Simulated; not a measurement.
# SiO2: interstitial Si

What does interstitial Si do to the electrons of SiO2? The defect is relaxed in a supercell and its densities are compared with the perfect crystal's.

Computed with an electronic-structure code (DFT PBE, scalar-relativistic, plane waves, PAW, unless a step's input says otherwise).

## Step 1: Starting point

Symmetry: P4_12_12, No. 92, tetragonal system. The conventional cell has a = 4.982 Å, b = 4.982 Å, c = 6.963 Å, α = 90.00°, β = 90.00°, γ = 90.00°. Si (site symmetry 2) is surrounded by 4 O at 1.60 to 1.61 Å. O (site symmetry 1) is surrounded by 2 Si at 1.60 to 1.61 Å.

As a file:

```
CELL_PARAMETERS angstrom
-4.98200 4.98200 6.96300
4.98200 -4.98200 6.96300
4.98200 4.98200 -6.96300
ATOMIC_POSITIONS crystal
Si 0.14949 0.14949 0.29897
Si 0.64948 0.64948 0.29897
Si 0.64948 0.14949 0.79897
Si 0.14949 0.64948 0.79897
Si 0.02448 0.22551 0.00000
Si 0.52448 0.72552 0.00000
Si 0.52448 0.22551 0.50000
Si 0.02448 0.72552 0.50000
Si 0.60052 0.10051 0.20103
Si 0.10051 0.60052 0.20103
Si 0.10051 0.10051 0.70103
Si 0.60052 0.60052 0.70103
Si 0.47552 0.27448 0.00000
Si 0.97552 0.77448 0.00000
Si 0.97552 0.27448 0.50000
Si 0.47552 0.77448 0.50000
O 0.14080 0.20901 0.17168
O 0.64080 0.70901 0.17168
O 0.64080 0.20901 0.67168
O 0.14080 0.70901 0.67168
O 0.08401 0.41233 0.06821
O 0.58401 0.91233 0.06821
O 0.58401 0.41233 0.56821
O 0.08401 0.91233 0.56821
O 0.78733 0.21912 0.32832
O 0.28733 0.71912 0.32832
O 0.28733 0.21912 0.82832
O 0.78733 0.71912 0.82832
O 0.09412 0.26580 0.43179
O 0.59412 0.76580 0.43179
O 0.59412 0.26580 0.93179
O 0.09412 0.76580 0.93179
O 0.48420 0.15588 0.06821
O 0.98420 0.65588 0.06821
O 0.98420 0.15588 0.56821
O 0.48420 0.65588 0.56821
O 0.54099 0.10920 0.32832
O 0.04099 0.60920 0.32832
O 0.04099 0.10920 0.82832
O 0.54099 0.60920 0.82832
O 0.33767 0.16599 0.43179
O 0.83767 0.66599 0.43179
O 0.83767 0.16599 0.93179
O 0.33767 0.66599 0.93179
O 0.53088 0.46267 0.17168
O 0.03088 0.96267 0.17168
O 0.03088 0.46267 0.67168
O 0.53088 0.96267 0.67168
```

The runs take a perfect supercell of 48 atoms; the defect goes to fractional position (0.667, 0.500, 0.000).

## Step 2: The perfect supercell

File input.yaml:

```yaml
crystal:
  lattice:
    - [-4.982, 4.982, 6.963]
    - [4.982, -4.982, 6.963]
    - [4.982, 4.982, -6.963]
  atoms:
    - { symbol: Si, position: [0.149485, 0.149485, 0.29897] }
    - { symbol: Si, position: [0.649485, 0.649485, 0.29897] }
    - { symbol: Si, position: [0.649485, 0.149485, 0.79897] }
    - { symbol: Si, position: [0.149485, 0.649485, 0.79897] }
    - { symbol: Si, position: [0.024485, 0.225515, 0.0] }
    - { symbol: Si, position: [0.524485, 0.725515, 0.0] }
    - { symbol: Si, position: [0.524485, 0.225515, 0.5] }
    - { symbol: Si, position: [0.024485, 0.725515, 0.5] }
    - { symbol: Si, position: [0.600515, 0.100515, 0.20103] }
    - { symbol: Si, position: [0.100515, 0.600515, 0.20103] }
    - { symbol: Si, position: [0.100515, 0.100515, 0.70103] }
    - { symbol: Si, position: [0.600515, 0.600515, 0.70103] }
    - { symbol: Si, position: [0.475515, 0.274485, 0.0] }
    - { symbol: Si, position: [0.975515, 0.774485, 0.0] }
    - { symbol: Si, position: [0.975515, 0.274485, 0.5] }
    - { symbol: Si, position: [0.475515, 0.774485, 0.5] }
    - { symbol: O, position: [0.1408, 0.20901, 0.17168] }
    - { symbol: O, position: [0.6408, 0.70901, 0.17168] }
    - { symbol: O, position: [0.6408, 0.20901, 0.67168] }
    - { symbol: O, position: [0.1408, 0.70901, 0.67168] }
    - { symbol: O, position: [0.08401, 0.41233, 0.06821] }
    - { symbol: O, position: [0.58401, 0.91233, 0.06821] }
    - { symbol: O, position: [0.58401, 0.41233, 0.56821] }
    - { symbol: O, position: [0.08401, 0.91233, 0.56821] }
    - { symbol: O, position: [0.78733, 0.21912, 0.32832] }
    - { symbol: O, position: [0.28733, 0.71912, 0.32832] }
    - { symbol: O, position: [0.28733, 0.21912, 0.82832] }
    - { symbol: O, position: [0.78733, 0.71912, 0.82832] }
    - { symbol: O, position: [0.09412, 0.2658, 0.43179] }
    - { symbol: O, position: [0.59412, 0.7658, 0.43179] }
    - { symbol: O, position: [0.59412, 0.2658, 0.93179] }
    - { symbol: O, position: [0.09412, 0.7658, 0.93179] }
    - { symbol: O, position: [0.4842, 0.15588, 0.06821] }
    - { symbol: O, position: [0.9842, 0.65588, 0.06821] }
    - { symbol: O, position: [0.9842, 0.15588, 0.56821] }
    - { symbol: O, position: [0.4842, 0.65588, 0.56821] }
    - { symbol: O, position: [0.54099, 0.1092, 0.32832] }
    - { symbol: O, position: [0.04099, 0.6092, 0.32832] }
    - { symbol: O, position: [0.04099, 0.1092, 0.82832] }
    - { symbol: O, position: [0.54099, 0.6092, 0.82832] }
    - { symbol: O, position: [0.33767, 0.16599, 0.43179] }
    - { symbol: O, position: [0.83767, 0.66599, 0.43179] }
    - { symbol: O, position: [0.83767, 0.16599, 0.93179] }
    - { symbol: O, position: [0.33767, 0.66599, 0.93179] }
    - { symbol: O, position: [0.53088, 0.46267, 0.17168] }
    - { symbol: O, position: [0.03088, 0.96267, 0.17168] }
    - { symbol: O, position: [0.03088, 0.46267, 0.67168] }
    - { symbol: O, position: [0.53088, 0.96267, 0.67168] }
basis:
  ecutwfc: 420
  fft_grid_basis: typed
kpoints:
  mp_grid: { grid: [2, 2, 2] }
hamiltonian:
  xc: pbe
  pseudopotentials: { kind: paw }
scf:
  occupations: { method: gaussian, width: 0.05 }
output:
  forces: true
  stress: false
  eigenvalues: true
  bader: false
  write_density: true
  volumetric_format: npy
```

Command:

```
dft run input.yaml --threads 4 --pin off --max-ram 10240MiB --backend cpu --events-out ev --progress --plain --runs-dir out
```

Log (excerpt; [...] marks lines left out):

```text
Warning: RAYON_NUM_THREADS=4 ignored (pool sized by the plan → 4); use --threads N
[...]
Pseudopotentials: kind: paw
Pseudopotential: Si, paw, valence charge 4, recommended cutoff 420 eV (normal), Si.paw
Pseudopotential: O, paw, valence charge 6, recommended cutoff 420 eV (normal), O.paw
Functional definition: PBE
[...]
Crystal: 48 atoms, lattice volume = 691.296 Å³
Basis set: ecut = 420 eV, 13539 PW (Γ), exchange–correlation on 144×144×144 points (8 copies of the dense FFT grid, shifted against one another)
Bands: 176, of which v1, the nominal top of the filled ones, is band 128 counted from 1 (127 counted from 0)
Symmetry: 32 space group operations
Space group: P41212 (ITA 92), of the structure as read, at distance tolerance 8.8e-5 Å
[...]
SCF iter   6: F=-28384.996529 eV  HF=-28384.996529 eV  |F-HF|=2.26e-8  |Δ(HF+E_count)|=   1.96e-6  Δρ=1.54e-6  dr2=1.29e-8  ethr=3.91e-11  ⟨swp⟩=9.8  Hψ=2678  notcnv=0
[...]
SCF converged after 6 iterations
Free energy (F): -28384.996529 eV
[...]
E sigma→0 (E₀):  -28384.996529 eV
Fermi energy:    4.228281 eV
[...]
--- Forces (eV/Å), atoms counted from 1 ---
  atom   1  Si     0.09944006     0.09944006    -0.00000000
  atom   2  Si     0.09944006     0.09944006    -0.00000000
  atom   3  Si     0.09944006     0.09944006    -0.00000000
  atom   4  Si     0.09944006     0.09944006    -0.00000000
  atom   5  Si    -0.09944006     0.09944006     0.00000000
  atom   6  Si    -0.09944006     0.09944006     0.00000000
  atom   7  Si    -0.09944006     0.09944006     0.00000000
  atom   8  Si    -0.09944006     0.09944006     0.00000000
[...]
--- Band table (eV) ---
[...]
```

Run time: 6.3 s. Hardware: 4 threads of Arm Neoverse V2, shared host; peak memory 2.4 GiB.

## Step 3: Relaxing the defect cell


File input.yaml:

```yaml
crystal:
  lattice:
    - [-4.982, 4.982, 6.963]
    - [4.982, -4.982, 6.963]
    - [4.982, 4.982, -6.963]
  atoms:
    - { symbol: Si, position: [0.149485, 0.149485, 0.29897] }
    - { symbol: Si, position: [0.6484421239, 0.6507478851, 0.3013388142] }
    - { symbol: Si, position: [0.6491490068, 0.1447889361, 0.7944803091] }
    - { symbol: Si, position: [0.149485, 0.649485, 0.79897] }
    - { symbol: Si, position: [0.024485, 0.225515, 0.0] }
    - { symbol: Si, position: [0.518131176, 0.7232533129, -0.0034905441] }
    - { symbol: Si, position: [0.524485, 0.225515, 0.5] }
    - { symbol: Si, position: [0.024485, 0.725515, 0.5] }
    - { symbol: Si, position: [0.600515, 0.100515, 0.20103] }
    - { symbol: Si, position: [0.100515, 0.600515, 0.20103] }
    - { symbol: Si, position: [0.100515, 0.100515, 0.70103] }
    - { symbol: Si, position: [0.600515, 0.600515, 0.70103] }
    - { symbol: Si, position: [0.4724180714, 0.2720583187, 0.00451762] }
    - { symbol: Si, position: [0.975515, 0.774485, 0.0] }
    - { symbol: Si, position: [0.975515, 0.274485, 0.5] }
    - { symbol: Si, position: [0.475515, 0.774485, 0.5] }
    - { symbol: O, position: [0.1408, 0.20901, 0.17168] }
    - { symbol: O, position: [0.6472037167, 0.7058559599, 0.174872948], spin: 0.5 }
    - { symbol: O, position: [0.6404507865, 0.2150477264, 0.6772732479] }
    - { symbol: O, position: [0.1408, 0.70901, 0.67168] }
    - { symbol: O, position: [0.08401, 0.41233, 0.06821] }
    - { symbol: O, position: [0.58401, 0.91233, 0.06821] }
    - { symbol: O, position: [0.58401, 0.41233, 0.56821] }
    - { symbol: O, position: [0.08401, 0.91233, 0.56821] }
    - { symbol: O, position: [0.78733, 0.21912, 0.32832] }
    - { symbol: O, position: [0.28733, 0.71912, 0.32832] }
    - { symbol: O, position: [0.28733, 0.21912, 0.82832] }
    - { symbol: O, position: [0.78733, 0.71912, 0.82832] }
    - { symbol: O, position: [0.09412, 0.2658, 0.43179] }
    - { symbol: O, position: [0.59412, 0.7658, 0.43179] }
    - { symbol: O, position: [0.5908482327, 0.2696676679, 0.9346246708], spin: 0.5 }
    - { symbol: O, position: [0.09412, 0.7658, 0.93179] }
    - { symbol: O, position: [0.4842, 0.15588, 0.06821] }
    - { symbol: O, position: [0.9845273331, 0.6570661125, 0.0654936686] }
    - { symbol: O, position: [0.9842, 0.15588, 0.56821] }
    - { symbol: O, position: [0.4842, 0.65588, 0.56821] }
    - { symbol: O, position: [0.54099, 0.1092, 0.32832] }
    - { symbol: O, position: [0.0479000285, 0.6108154172, 0.3366683561] }
    - { symbol: O, position: [0.04099, 0.1092, 0.82832] }
    - { symbol: O, position: [0.5459712649, 0.6127331358, 0.8268130106], spin: 0.5 }
    - { symbol: O, position: [0.33767, 0.16599, 0.43179] }
    - { symbol: O, position: [0.8386399772, 0.6660064337, 0.4334003999] }
    - { symbol: O, position: [0.83767, 0.16599, 0.93179] }
    - { symbol: O, position: [0.33767, 0.66599, 0.93179] }
    - { symbol: O, position: [0.5358046695, 0.4604113273, 0.1785459172] }
    - { symbol: O, position: [0.03088, 0.96267, 0.17168] }
    - { symbol: O, position: [0.03088, 0.46267, 0.67168] }
    - { symbol: O, position: [0.53088, 0.96267, 0.67168] }
    - { symbol: Si, position: [0.6594675217, 0.4930491855, -0.0062087705], spin: 0.5 }
magnetization:
  spin_polarized: true
basis:
  ecutwfc: 420
  fft_grid_basis: typed
kpoints:
  mp_grid: { grid: [2, 2, 2] }
hamiltonian:
  xc: pbe
  pseudopotentials: { kind: paw }
scf:
  occupations: { method: gaussian, width: 0.05 }
output:
  forces: true
  stress: false
  eigenvalues: false
  bader: false
  write_density: false
  volumetric_format: npy
  populations: true
relax:
  adjacent_minimum: "off"
  max_steps: 30
  f_tol: 0.05
```

Command:

```
dft run input.yaml --threads 4 --pin off --max-ram 10240MiB --backend cpu --events-out ev --progress --plain --runs-dir out
```

Log:

```text
settings of this run that can trade accuracy for cost: output.eigenvalues: false. Do not mix this run's numbers with those of runs without the same settings; the input reference describes each key
Warning: RAYON_NUM_THREADS=4 ignored (pool sized by the plan → 4); use --threads N
Engine: dft, aarch64-unknown-linux-gnu
[... 4 set-up lines as earlier in the session ...]
  parameter kappa = 0.804
  parameter beta = 0.06672455060314922
  exchange = pbe_x(kappa = kappa, mu = beta*pi^2/3)
  correlation = pbe_c(beta = beta)
Crystal: 49 atoms, lattice volume = 691.296 Å³
Basis set: ecut = 420 eV, 13539 PW (Γ), exchange–correlation on 144×144×144 points (8 copies of the dense FFT grid, shifted against one another)
Bands: 180, of which v1, the nominal top of the filled ones, is band 130 counted from 1 (129 counted from 0)
Symmetry: 1 space group operations
Space group: P1 (ITA 1), of the structure as read, at distance tolerance 8.8e-5 Å
Magnetic group: BNS 1.1 (UNI 1), of the structure as read, at distance tolerance 8.8e-5 Å
k-points: 8
Non-local potential: Si, projectors of the file, l = 0: 2, l = 1: 2, l = 2: 2
Non-local potential: O, projectors of the file, l = 0: 2, l = 1: 2, l = 2: 1
PAW form: soft (Blöchl's): semilocal exchange-correlation on the pseudo side does not see the compensation charge
PAW one-centre angular grid: Si, 110 points (default); XC on 64 Gauss nodes
PAW one-centre angular grid: O, 110 points (default); XC on 64 Gauss nodes
Initial density: superposition of atomic densities (chi_scale 0.1, normalization cell, long waves kept (reshape's long-wave potential 0.27 eV rms))
Starting moments: Σ|m| = 2 μB on 4 of 49 sites
Initial wavefunctions: pseudopotential atomic-orbital guess
Functional: x = pbe(κ = 0.804, μ = 0.2195149727645171), c = pbe(β = 0.06672455060314922)
SCF iter   1: F=—  HF=-29041.262299 eV  |F-HF|=—  |Δ(HF+E_count)|=         —  Δρ=6.46e-2 (↑5.99e-2 ↓6.46e-2)  dr2=9.72e1  dr2_m=5.74e-1  M=0.021 μB ∫|m|=0.294 μB  β_m=0.30  ethr=3.10e-3  ⟨swp⟩=6.0  Hψ=12766  notcnv=0  defer=222
preconditioner: auto → Resta (q_TF=auto, 2.318 Å⁻¹)  ε∞=2.9  [insulator: Δε(μ)=0.139 eV  Ē_g=14.196 eV  σ=0.050 eV  W_gap=0.95  n_scr=152 (ndim 8)  ℏωp=19.8 eV  f_vac=0.105  D(μ)=1.52/eV (n_scr^D=0)  ε∞_Penn≈2.9]
spin=Collinear: Resta preconditioning applied to the charge; magnetization (m = ρ↑ − ρ↓) channel mixes plain (no charge-response kernel on spin).
SCF iter   2: F=—  HF=-29017.863704 eV  |F-HF|=—  |Δ(HF+E_count)|=    2.34e1  Δρ=3.06e-2 (↑2.78e-2 ↓3.06e-2)  dr2=2.25e1  dr2_m=3.01e-1  M=0.003 μB ∫|m|=0.235 μB  β_m=0.30  ethr=3.10e-3  ⟨swp⟩=3.0  Hψ=5584  notcnv=0  defer=694
SCF iter   3: F=—  HF=-29012.767791 eV  |F-HF|=—  |Δ(HF+E_count)|=    5.10e0  Δρ=1.58e-2 (↑1.58e-2 ↓1.55e-2)  dr2=3.23e0  dr2_m=1.51e-1  M=0.081 μB ∫|m|=0.290 μB  β_m=0.30  ethr=3.10e-3  ⟨swp⟩=3.6  Hψ=4485  notcnv=0  defer=694
SCF iter   4: F=—  HF=-29012.619180 eV  |F-HF|=—  |Δ(HF+E_count)|=   1.49e-1  Δρ=5.00e-3 (↑4.43e-3 ↓5.00e-3)  dr2=4.16e-1  dr2_m=7.82e-2  M=0.744 μB ∫|m|=0.792 μB  β_m=0.30  ethr=1.24e-3  ⟨swp⟩=3.8  Hψ=4414  notcnv=0  defer=690
SCF iter   5: F=—  HF=-29012.629222 eV  |F-HF|=—  |Δ(HF+E_count)|=   1.00e-2  Δρ=3.45e-3 (↑3.30e-3 ↓3.45e-3)  dr2=1.36e-1  dr2_m=4.51e-2  M=0.762 μB ∫|m|=0.793 μB  β_m=0.30  ethr=1.60e-4  ⟨swp⟩=2.7  Hψ=3497  notcnv=0  defer=678
SCF iter   6: F=—  HF=-29012.679131 eV  |F-HF|=—  |Δ(HF+E_count)|=   4.99e-2  Δρ=2.20e-3 (↑2.11e-3 ↓2.20e-3)  dr2=1.67e-2  dr2_m=2.41e-2  M=0.598 μB ∫|m|=0.632 μB  β_m=0.30  ethr=5.24e-5  ⟨swp⟩=2.0  Hψ=3371  notcnv=0  defer=678
Mixer restart at iter 6: flushing history
spin-set hold released at iteration 6 (site moments contracting): the magnetisation degrees of freedom join the quasi-Newton model from the next iteration; the mixer history was flushed
[... 121 lines left out ...]
    - { symbol: O, position: [0.15484670590339283, 0.7514022876134443, 0.7124395579298534] }
    - { symbol: O, position: [0.09462969457771533, 0.40871363627628604, 0.07424697763852531] }
    - { symbol: O, position: [0.5668437380606443, 0.9213350575259291, 0.04747653653883244] }
    - { symbol: O, position: [0.5774728230259794, 0.38883902249612157, 0.578235439965403] }
    - { symbol: O, position: [0.09937804930076061, 0.9294408130615752, 0.5650319667608324] }
    - { symbol: O, position: [0.765282992912763, 0.23367810610026846, 0.3355597948791968] }
    - { symbol: O, position: [0.30924610978475536, 0.7089312258158318, 0.3135128649569711] }
    - { symbol: O, position: [0.28705482941520066, 0.24424112024136987, 0.82087805318167] }
    - { symbol: O, position: [0.7764187296810949, 0.7009437299708512, 0.8349651023798662] }
    - { symbol: O, position: [0.07372569585172388, 0.27757101921423044, 0.4238242612447223] }
    - { symbol: O, position: [0.62608987783209, 0.7695400630880919, 0.45516973870811195] }
    - { symbol: O, position: [0.5900902031494583, 0.24715189633523604, 0.91103166669147] }
    - { symbol: O, position: [0.08865655566287553, 0.7820453208478044, 0.9513335542964365] }
    - { symbol: O, position: [0.4650288262814388, 0.16743430480849786, 0.05853915224048904] }
    - { symbol: O, position: [0.998227944386608, 0.6684429721777128, 0.10093994814110542] }
    - { symbol: O, position: [0.9739455115513929, 0.16981152927799514, 0.572087974110325] }
    - { symbol: O, position: [0.4820187517252329, 0.6143341162289034, 0.5350566692772001] }
    - { symbol: O, position: [0.4948118498803753, 0.09257995775501551, 0.29027798791730675] }
    - { symbol: O, position: [0.10941465946083156, 0.6314327877897314, 0.3872580583528257] }
    - { symbol: O, position: [0.056105880515318396, 0.10845439680940744, 0.8312305348193731] }
    - { symbol: O, position: [0.5030583975406852, 0.6093923006692994, 0.8094874798140275] }
    - { symbol: O, position: [0.3162165126146904, 0.15383611673535247, 0.4372555135269063] }
    - { symbol: O, position: [0.8591071483071745, 0.6767189785282799, 0.42913808780556434] }
    - { symbol: O, position: [0.8396974362914494, 0.14224521704637758, 0.9168867376790826] }
    - { symbol: O, position: [0.33197784119721946, 0.6791822671280148, 0.952920124046958] }
    - { symbol: O, position: [0.5457859515446157, 0.4753582474817517, 0.16202145328329987] }
    - { symbol: O, position: [0.0007741567314064612, 0.9658806710152905, 0.17408325509474204] }
    - { symbol: O, position: [0.018070797322741958, 0.48172993141852777, 0.6713019520496502] }
    - { symbol: O, position: [0.5364827677360016, 0.9324171727937711, 0.6849985418897311] }
    - { symbol: Si, position: [0.7594567893102792, 0.4724331988552587, 0.00094986554254467] }
--- Löwdin populations: 49 sites ---
  site symbol       q [e]    m [muB]
     0     Si      2.2045     0.0004
     1     Si      2.2322     0.0125
     2     Si      2.2440     0.0204
     3     Si      2.1977     0.0005
     4     Si      2.1971    -0.0008
     5     Si      2.2133     0.0016
     6     Si      2.2040     0.0012
     7     Si      2.2048     0.0008
     8     Si      2.1983     0.0007
     9     Si      2.2437     0.0174
    10     Si      2.2037     0.0004
    11     Si      2.2214     0.0077
    12     Si      2.2020     0.0040
    13     Si      2.2005     0.0028
    14     Si      2.1964     0.0001
    15     Si      2.2148     0.0020
    16      O      6.7880     0.0004
    17      O      6.7791     0.0271
    18      O      6.7781     0.0226
    19      O      6.7882     0.0008
    20      O      6.7807     0.0208
    21      O      6.7857     0.0009
    22      O      6.7864     0.0181
    23      O      6.7894     0.0007
    24      O      6.7907     0.0002
    25      O      6.7833     0.0002
    26      O      6.7853     0.0006
    27      O      6.7899     0.0054
    28      O      6.7888     0.0003
    29      O      6.7875     0.0002
    30      O      6.7410     0.0072
    31      O      6.7882     0.0004
    32      O      6.7857     0.0007
    33      O      6.7605     0.0028
    34      O      6.7887     0.0002
    35      O      6.7874     0.0003
    36      O      6.7873     0.0007
    37      O      6.7785     0.0212
    38      O      6.7886     0.0003
    39      O      6.7810     0.0229
    40      O      6.7893     0.0008
    41      O      6.7855     0.0206
    42      O      6.7798     0.0198
    43      O      6.7862     0.0009
    44      O      6.7860     0.0125
    45      O      6.7871     0.0005
    46      O      6.7906     0.0002
    47      O      6.7818     0.0004
    48     Si      4.0256     1.6915
  spilling = 0.013545 (of n_electrons = 260.000000)
settings of this run that can trade accuracy for cost: output.eigenvalues: false. Do not mix this run's numbers with those of runs without the same settings; the input reference describes each key
```

It took 6.7 min on 4 threads of Arm Neoverse V2, shared host; peak memory 3.5 GiB.

```
step  energy from step 1 (eV)  largest force component (eV/Å)
   1                    0.000                           3.591
   2                   -1.076                           2.142
   3                   -2.238                           0.849
   4                   -2.555                           0.654
   5                   -2.668                           0.696
   6                   -2.741                           0.330
   7                   -2.769                           0.309
   8                   -2.807                           0.439
   9                   -2.847                           0.091
  10                   -2.859                           0.092
  11                   -2.864                           0.097
  12                   -2.872                           0.027
  13                   -2.872                           0.027
```

(Part 1 of 4 ends here.)
